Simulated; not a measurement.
# GaICl₂: one molecule under many settings

How do the results and run time of GaICl₂ respond when the settings are drawn wide?

Computed with an electronic-structure code, Gaussian basis. Level: the settings change from run to run.

### Step 1. The geometry

An earlier PBE0-D4 in a triple-zeta def2 set relaxation fixed the geometry. I takes a core potential in def2 sets; no spin-orbit term is included.

SMILES `[Cl][Ga]([Cl])[I]`, 4 atoms, charge 0, spin multiplicity 1.

Atoms are counted from 1 here; the program's logs count them from 0.

Bond lengths: Cl1–Ga2 2.120 Å, Ga2–Cl3 2.120 Å, Ga2–I4 2.450 Å. Angles: Cl1–Ga2–Cl3 118.1°, Cl1–Ga2–I4 121.0°, Cl3–Ga2–I4 121.0°.

### Step 2. revPBE/def2-TZVP

Set apart from the defaults: D3(BJ) dispersion, the search for lower states set to full.

in.yaml reads:

```yaml
crystal:
  periodic: [false, false, false]
  atoms:
    - {symbol: Cl, position_ang: [1.465125, 0.324638, 1.551523]}
    - {symbol: Ga, position_ang: [0.045929, -0.065384, 0.026027]}
    - {symbol: Cl, position_ang: [-0.333230, -2.085869, -0.490943]}
    - {symbol: I, position_ang: [-1.122423, 1.766214, -1.106908]}
basis:
  gaussian: {orbitals: def2-TZVP}
hamiltonian: {xc: {name: revPBE}, dispersion: d3bj}
scf: {lower_state_search: full}
```

Launch:

```console
$ dft run in.yaml --threads 4 --pin off --events-out ev --progress --plain --max-ram 10444MiB
```

The program printed:

```text
Functional definition: revPBE
  name "revPBE"
  cite "Zhang & Yang, Phys. Rev. Lett. 80, 890 (1998) doi:10.1103/PhysRevLett.80.890"
  cite "Perdew, Burke & Ernzerhof, Phys. Rev. Lett. 77, 3865 (1996) doi:10.1103/PhysRevLett.77.3865"
  parameter kappa = 1.245
  parameter beta = 0.06672455060314922
  exchange = pbe_x(kappa = kappa, mu = beta*pi^2/3)
  correlation = pbe_c(beta = beta)
1247 factors; their error is unknown
mean field evaluation 1: about -85520.3953 eV, gradient 3.8e1 eV
mean field evaluation 2: about -85516.5774 eV, gradient 6.7e1 eV
mean field evaluation 4: about -85522.2974 eV, gradient 2.1e0 eV
mean field evaluation 8: about -85522.3074 eV, gradient 6.9e-2 eV
mean field evaluation 16: about -85520.3754 eV, gradient 3.8e1 eV
mean field -85522.28760720 eV, -3142.8861004761 hartree, gradient 6.2e-5 eV, S^2 0.000000; 0 other end points of the search recorded, 0 dependent functions left out
reference -85522.28765206 eV, -3142.8861021244 hartree; 45, 45 occupied and 127, 127 virtual orbitals, 1247 factors
Total energy: -85522.57853985 eV, -3142.8967920538 hartree
```

Run time: 0.7 s. Hardware: 4 threads of Intel Xeon 6975P-C, shared host; peak memory 0.26 GiB.

### Step 3. wB97X-V/def2-TZVP

Options: coordinates scaled by 1.12, high accuracy.

in.yaml reads:

```yaml
crystal:
  periodic: [false, false, false]
  atoms:
    - {symbol: Cl, position_ang: [1.640940, 0.363595, 1.737706]}
    - {symbol: Ga, position_ang: [0.051440, -0.073230, 0.029151]}
    - {symbol: Cl, position_ang: [-0.373217, -2.336174, -0.549856]}
    - {symbol: I, position_ang: [-1.257114, 1.978159, -1.239737]}
basis:
  gaussian: {orbitals: def2-TZVP}
hamiltonian: {xc: {name: wB97X-V}}
accuracy: high
output: {forces: true}
```

Same command.

The program printed (excerpt; [...] marks lines left out):

```text
Functional definition: wB97X-V
  name "wB97X-V"
  cite "Mardirossian & Head-Gordon, Phys. Chem. Chem. Phys. 16, 9904 (2014) doi:10.1039/C3CP54374A"
  cite "Becke, J. Chem. Phys. 107, 8554 (1997) doi:10.1063/1.475007"
  cite "Vydrov & Van Voorhis, J. Chem. Phys. 133, 244103 (2010) doi:10.1063/1.3521275"
[...]
      + integral(e_c_pw_opposite_spin*poly(b97_u_opposite, cos0, cos1)) + vv10(b, c)
2687 factors; integrals over basis functions are off by at most 4.6e-8 eV
481 factors; integrals over basis functions are off by at most 1.5e-9 eV
[...]
mean field -85519.52334207 eV, -3142.7845156060 hartree, gradient 2.7e-8 eV, S^2 0.000000; 0 other end points of the search recorded, 0 dependent functions left out
[...]
reference -85519.52334192 eV, -3142.7845156007 hartree; 45, 45 occupied and 127, 127 virtual orbitals, 2687 factors
Total energy: -85519.52334192 eV, -3142.7845156007 hartree
Atom 0 at     1.640940     0.363595     1.737706 Å, force    -1.894042    -0.529108    -2.036400 eV/Å
Atom 1 at     0.051440    -0.073230     0.029151 Å, force     0.252769    -0.396283     0.245133 eV/Å
Atom 2 at    -0.373217    -2.336174    -0.549856 Å, force     0.511925     2.695844     0.696156 eV/Å
Atom 3 at    -1.257114     1.978159    -1.239737 Å, force     1.129348    -1.770453     1.095111 eV/Å
Dipole moment:    -0.152919     0.239732    -0.148288 e Å
```

Wall time 15 s (4 threads of Intel Xeon 6975P-C, shared host); peak memory 1.2 GiB.

Largest force 2.831 eV/Å, dipole 1.54 D.

### Step 4. wB97/def2-TZVPP

in.yaml reads:

```yaml
crystal:
  periodic: [false, false, false]
  atoms:
    - {symbol: Cl, position_ang: [1.465125, 0.324638, 1.551523]}
    - {symbol: Ga, position_ang: [0.045929, -0.065384, 0.026027]}
    - {symbol: Cl, position_ang: [-0.333230, -2.085869, -0.490943]}
    - {symbol: I, position_ang: [-1.122423, 1.766214, -1.106908]}
basis:
  gaussian: {orbitals: def2-TZVPP}
hamiltonian: {xc: {name: wB97}}
output: {forces: true}
```

The command is unchanged.

The program printed:

```text
Functional definition: wB97
  name "wB97"
  cite "Chai & Head-Gordon, J. Chem. Phys. 128, 084106 (2008) doi:10.1063/1.2834918"
  cite "Becke, J. Chem. Phys. 107, 8554 (1997) doi:10.1063/1.475007"
  parameter omega = 0.4/bohr
  parameter cx1 = 1.13116
  parameter cx2 = -2.74915
  parameter cx3 = 12.0900
  parameter cx4 = -5.71642
  parameter css1 = -2.55352
  parameter css2 = 11.8926
  parameter css3 = -26.9452
  parameter css4 = 17.0927
  parameter cos1 = 3.99051
  parameter cos2 = -17.0066
  parameter cos3 = 1.07292
  parameter cos4 = 8.88211
  # The coefficients of nought are those of the uniform gas.
  exchange = spin_sum(e_x_unif_sr(omega)*poly(b97_u_x, 1, cx1, cx2, cx3, cx4)) + exact_x_lr(omega)
  correlation = spin_sum(e_c_pw_same_spin*poly(b97_u_same, 1, css1, css2, css3, css4))
      + integral(e_c_pw_opposite_spin*poly(b97_u_opposite, 1, cos1, cos2, cos3, cos4))
1323 factors; their error is unknown
304 factors; integrals over basis functions are off by at most 2.2e-4 eV
mean field evaluation 1: about -85533.0235 eV, gradient 3.2e1 eV
mean field evaluation 2: about -85533.3479 eV, gradient 3.8e1 eV
mean field evaluation 4: about -85534.8918 eV, gradient 1.0e0 eV
mean field evaluation 8: about -85534.9012 eV, gradient 2.7e-2 eV
mean field evaluation 16: about -85534.8686 eV, gradient 6.4e-5 eV
mean field -85534.86862395 eV, -3143.3484443140 hartree, gradient 1.6e-5 eV, S^2 0.000000; 0 other end points of the search recorded, 0 dependent functions left out
the calculation of the forces begins
reference -85534.86861490 eV, -3143.3484439814 hartree; 45, 45 occupied and 137, 137 virtual orbitals, 1323 factors
Total energy: -85534.86861490 eV, -3143.3484439814 hartree
Atom 0 at     1.465125     0.324638     1.551523 Å, force    -0.164951    -0.059841    -0.178140 eV/Å
Atom 1 at     0.045929    -0.065384     0.026027 Å, force     0.013324    -0.020902     0.012938 eV/Å
Atom 2 at    -0.333230    -2.085869    -0.490943 Å, force     0.054051     0.233708     0.070589 eV/Å
Atom 3 at    -1.122423     1.766214    -1.106908 Å, force     0.097576    -0.152965     0.094614 eV/Å
Dipole moment:    -0.106391     0.166791    -0.103170 e Å
```

It took 2.5 s on 4 threads of Intel Xeon 6975P-C, shared host; peak memory 0.4 GiB.

Largest force 0.250 eV/Å, dipole 1.07 D.

### Step 5. RPA/def2-TZVPP

in.yaml, as its differences from that of step 4:

```diff
@@ -9,3 +9,3 @@
   gaussian: {orbitals: def2-TZVPP}
-hamiltonian: {xc: {name: wB97}}
-output: {forces: true}
+hamiltonian: {xc: {name: HF}}
+correlation: {method: rpa}
```

Same command.

The program printed:

```text
Functional definition: HF
  name "HF"
  cite "Fock, Z. Phys. 61, 126 (1930) doi:10.1007/BF01340294"
  parent pbe
  exchange = exact_x
  correlation = 0
1301 factors; integrals over basis functions are off by at most 7.2e-4 eV
mean field evaluation 1: about -85418.3543 eV, gradient 2.1e1 eV
mean field evaluation 2: about -85418.4409 eV, gradient 2.1e1 eV
mean field evaluation 4: about -85419.7481 eV, gradient 2.4e0 eV
mean field evaluation 8: about -85419.7716 eV, gradient 7.0e-2 eV
mean field -85419.77163061 eV, -3139.1187078242 hartree, gradient 2.6e-6 eV, S^2 0.000000; 0 other end points of the search recorded, 0 dependent functions left out
23 core orbitals not correlated: weight in the atoms' cores, before any rotation towards them, 1.000 or more for the frozen orbitals, at most 0.000 for the correlated occupied ones
reference -85419.77163061 eV, -3139.1187078242 hartree; 22, 22 occupied and 137, 137 virtual orbitals, 1301 factors
Total energy: -85450.40137786 eV, -3140.2443302740 hartree
```

Wall time 2 s (4 threads of Intel Xeon 6975P-C, shared host); peak memory 0.47 GiB.

### Step 6. PBE-QIDH/def2-SVP

This run has a point charge of 1.00 e beside it.

in.yaml, as its differences from that of step 5:

```diff
@@ -8,4 +8,3 @@
 basis:
-  gaussian: {orbitals: def2-TZVPP}
-hamiltonian: {xc: {name: HF}}
-correlation: {method: rpa}
+  gaussian: {orbitals: def2-SVP, point_charges: [{charge: 1.00, position_ang: [5.083, 0.258, -0.628]}]}
+hamiltonian: {xc: {name: PBE-QIDH}}
```

The command is unchanged.

The program printed (excerpt; [...] marks lines left out):

```text
Functional definition: PBE-QIDH
  name "PBE-QIDH"
  cite "Brémond, Sancho-García, Pérez-Jiménez & Adamo, J. Chem. Phys. 141, 031101 (2014) doi:10.1063/1.4890314"
  cite "Perdew, Burke & Ernzerhof, Phys. Rev. Lett. 77, 3865 (1996) doi:10.1103/PhysRevLett.77.3865"
[...]
969 factors; integrals over basis functions are off by at most 4.4e-4 eV
[...]
mean field -85470.89505328 eV, -3140.9974589545 hartree, gradient 6.8e-6 eV, S^2 0.000000; 0 other end points of the search recorded, 0 dependent functions left out
23 core orbitals not correlated: weight in the atoms' cores, before any rotation towards them, 1.000 or more for the frozen orbitals, at most 0.000 for the correlated occupied ones
reference -85470.89506281 eV, -3140.9974593049 hartree; 22, 22 occupied and 49, 49 virtual orbitals, 969 factors
second order -17.97079114 eV of doubles, -0.00000000 eV of singles
Total energy: -85476.88532653 eV, -3141.2175974361 hartree
```

Wall time 0.95 s (4 threads of Intel Xeon 6975P-C, shared host).

### Step 7. wB97X/def2-TZVPD

Set apart from the defaults: high accuracy, the search for lower states set to light.

in.yaml, as its differences from that of step 6:

```diff
@@ -8,3 +8,6 @@
 basis:
-  gaussian: {orbitals: def2-SVP, point_charges: [{charge: 1.00, position_ang: [5.083, 0.258, -0.628]}]}
-hamiltonian: {xc: {name: PBE-QIDH}}
+  gaussian: {orbitals: def2-TZVPD}
+hamiltonian: {xc: {name: wB97X}}
+accuracy: high
+scf: {lower_state_search: light}
+output: {forces: true}
```

Launched as before.

The program printed (excerpt; [...] marks lines left out):

```text
Functional definition: wB97X
  name "wB97X"
  cite "Chai & Head-Gordon, J. Chem. Phys. 128, 084106 (2008) doi:10.1063/1.2834918"
  cite "Becke, J. Chem. Phys. 107, 8554 (1997) doi:10.1063/1.475007"
[...]
  # The coefficients of nought are those of the uniform gas.
[...]
      + exact_x_lr(omega)
[...]
      + integral(e_c_pw_opposite_spin*poly(b97_u_opposite, 1, cos1, cos2, cos3, cos4))
3147 factors; integrals over basis functions are off by at most 7.6e-9 eV
646 factors; integrals over basis functions are off by at most 1.5e-9 eV
[...]
mean field -85532.16435448 eV, -3143.2490642439 hartree, gradient 1.9e-8 eV, S^2 0.000000; 0 other end points of the search recorded, 0 dependent functions left out
[...]
reference -85532.16434957 eV, -3143.2490640635 hartree; 45, 45 occupied and 160, 160 virtual orbitals, 3147 factors
Total energy: -85532.16434957 eV, -3143.2490640635 hartree
Atom 0 at     1.465125     0.324638     1.551523 Å, force    -0.065886    -0.031409    -0.071587 eV/Å
Atom 1 at     0.045929    -0.065384     0.026027 Å, force    -0.004683     0.007327    -0.004525 eV/Å
Atom 2 at    -0.333230    -2.085869    -0.490943 Å, force     0.026754     0.092766     0.033629 eV/Å
Atom 3 at    -1.122423     1.766214    -1.106908 Å, force     0.043815    -0.068684     0.042482 eV/Å
Dipole moment:    -0.106369     0.166757    -0.103149 e Å
```

Run time: 20 s. Hardware: 4 threads of Intel Xeon 6975P-C, shared host; peak memory 1.7 GiB.

Largest force 0.102 eV/Å, dipole 1.07 D.

### Step 8. r2SCAN50/def2-SVPD

Options: a point charge of 0.50 e beside it, high accuracy.

in.yaml, as its differences from that of step 7:

```diff
@@ -8,6 +8,5 @@
 basis:
-  gaussian: {orbitals: def2-TZVPD}
-hamiltonian: {xc: {name: wB97X}}
+  gaussian: {orbitals: def2-SVPD, point_charges: [{charge: 0.50, position_ang: [4.811, -0.657, 0.938]}]}
+hamiltonian: {xc: {name: r2SCAN50}}
 accuracy: high
-scf: {lower_state_search: light}
 output: {forces: true}
```

Launched as before.

The program printed (excerpt; [...] marks lines left out):

```text
Functional definition: r2SCAN50
  name "r2SCAN50"
  cite "Bursch, Neugebauer, Ehlert & Grimme, J. Chem. Phys. 156, 134105 (2022) doi:10.1063/5.0086040"
  cite "Furness, Kaplan, Ning, Perdew & Sun, J. Phys. Chem. Lett. 11, 8208 (2020) doi:10.1021/acs.jpclett.0c02405"
  cite "Furness, Kaplan, Ning, Perdew & Sun, J. Phys. Chem. Lett. 11, 9248 (2020) doi:10.1021/acs.jpclett.0c03077"
  parent r2scan
[...]
2437 factors; integrals over basis functions are off by at most 4.5e-9 eV
[...]
mean field -85513.11672255 eV, -3142.5490766814 hartree, gradient 7.2e-8 eV, S^2 0.000000; 0 other end points of the search recorded, 0 dependent functions left out
[...]
reference -85513.11672328 eV, -3142.5490767081 hartree; 45, 45 occupied and 82, 82 virtual orbitals, 2437 factors
Total energy: -85513.11672328 eV, -3142.5490767081 hartree
Atom 0 at     1.465125     0.324638     1.551523 Å, force     0.314774     0.000331     0.160700 eV/Å
Atom 1 at     0.045929    -0.065384     0.026027 Å, force    -0.541765     0.154759    -0.430982 eV/Å
Atom 2 at    -0.333230    -2.085869    -0.490943 Å, force     0.103637     0.068437     0.062212 eV/Å
Atom 3 at    -1.122423     1.766214    -1.106908 Å, force     0.197175    -0.237433     0.178656 eV/Å
Dipole moment:    -0.340176     0.222248    -0.179739 e Å
```

It took 7 s on 4 threads of Intel Xeon 6975P-C, shared host; peak memory 0.77 GiB.

Largest force 0.709 eV/Å, dipole 2.13 D.

### Step 9. CCSD/def2-SVPD

Options: charge -1, multiplicity 2.

in.yaml, as its differences from that of step 8:

```diff
@@ -8,5 +8,6 @@
 basis:
-  gaussian: {orbitals: def2-SVPD, point_charges: [{charge: 0.50, position_ang: [4.811, -0.657, 0.938]}]}
-hamiltonian: {xc: {name: r2SCAN50}}
-accuracy: high
-output: {forces: true}
+  gaussian: {orbitals: def2-SVPD}
+total_charge: -1
+magnetization: {spin_polarized: true, initial_magnetization: 1}
+hamiltonian: {xc: {name: HF}}
+correlation: {method: ccsd}
```

The command is unchanged.

The program printed (excerpt; [...] marks lines left out):

```text
Functional definition: HF
  name "HF"
  cite "Fock, Z. Phys. 61, 126 (1930) doi:10.1007/BF01340294"
  parent pbe
[...]
1293 factors; integrals over basis functions are off by at most 3.9e-4 eV
[...]
mean field -85404.28506793 eV, -3138.5495871427 hartree, gradient 3.0e-6 eV, S^2 0.758686; 12 other end points of the search recorded, 0 dependent functions left out
determinant -85404.28506793 eV, -3138.5495871427 hartree, with singles and doubles -85421.98599838 eV, -3139.2000843388 hartree
determinant -85404.28504004 eV, -3138.5495861178 hartree, with singles and doubles -85421.98598481 eV, -3139.2000838399 hartree
determinant -85404.21955062 eV, -3138.5471794263 hartree, with singles and doubles -85422.06421512 eV, -3139.2029587508 hartree
determinant -85404.00574401 eV, -3138.5393221782 hartree, with singles and doubles -85421.64036717 eV, -3139.1873826260 hartree
[...]
determinant -85404.28506793 eV, -3138.5495871427 hartree, with singles and doubles -85422.06101668 eV, -3139.2028412104 hartree
determinant -85404.28504004 eV, -3138.5495861178 hartree, with singles and doubles -85422.06101352 eV, -3139.2028410944 hartree
determinant -85404.21955062 eV, -3138.5471794263 hartree, with singles and doubles -85422.06423733 eV, -3139.2029595670 hartree
determinant -85404.00574401 eV, -3138.5393221782 hartree, with singles and doubles -85421.64081037 eV, -3139.1873989134 hartree
23 core orbitals not correlated: weight in the atoms' cores, before any rotation towards them, 1.000 or more for the frozen orbitals, at most 0.000 for the correlated occupied ones
reference -85404.21955062 eV, -3138.5471794263 hartree; 23, 22 occupied and 81, 82 virtual orbitals, 1293 factors
second order -17.47333144 eV of doubles, -0.00000000 eV of singles
cycle   1  -17.84467866 eV  change    8.0e-6 eV  update   3.1e-6
Total energy: -85422.06422929 eV, -3139.2029592716 hartree
```

Run time: 1.9 min. Hardware: 4 threads of Intel Xeon 6975P-C, shared host; peak memory 2 GiB.

⟨S²⟩ 0.759, T1 0.011.

### Step 10. All runs side by side

```
             level  charge  multiplicity               geometry  functions  energy (eV)     time
  revPBE/def2-TZVP       0             1                relaxed        172   -85522.579    0.7 s
 wB97X-V/def2-TZVP       0             1                 scaled        172   -85519.523     15 s
   wB97/def2-TZVPP       0             1                relaxed        182   -85534.869    2.5 s
    RPA/def2-TZVPP       0             1                relaxed        182   -85450.401      2 s
 PBE-QIDH/def2-SVP       0             1  relaxed, point charge         94   -85476.885   0.95 s
  wB97X/def2-TZVPD       0             1                relaxed        205   -85532.164     20 s
r2SCAN50/def2-SVPD       0             1  relaxed, point charge        127   -85513.117      7 s
    CCSD/def2-SVPD      -1             2                relaxed        127   -85422.064  1.9 min
```

### Step 11. Outcome

```
                                         quantity                    value
                                             runs                        8
                                         quickest  revPBE/def2-TZVP, 0.7 s
                                          slowest  CCSD/def2-SVPD, 1.9 min
spread of total energies, same state and geometry                  84.5 eV
                  dipole, same state and geometry           1.07 to 1.07 D
```

Run time spans a factor of 159, from revPBE/def2-TZVP to CCSD/def2-SVPD. The jobs differ in tasks and options as well as level. The totals spread over 84 eV; they can't be compared across methods or bases. At the PBE0-D4/def2-TZVP geometry and in the same state, the sound runs without point charges leave forces up to 0.25 eV/Å (wB97/def2-TZVPP), against 2.8 eV/Å where the atoms were moved.
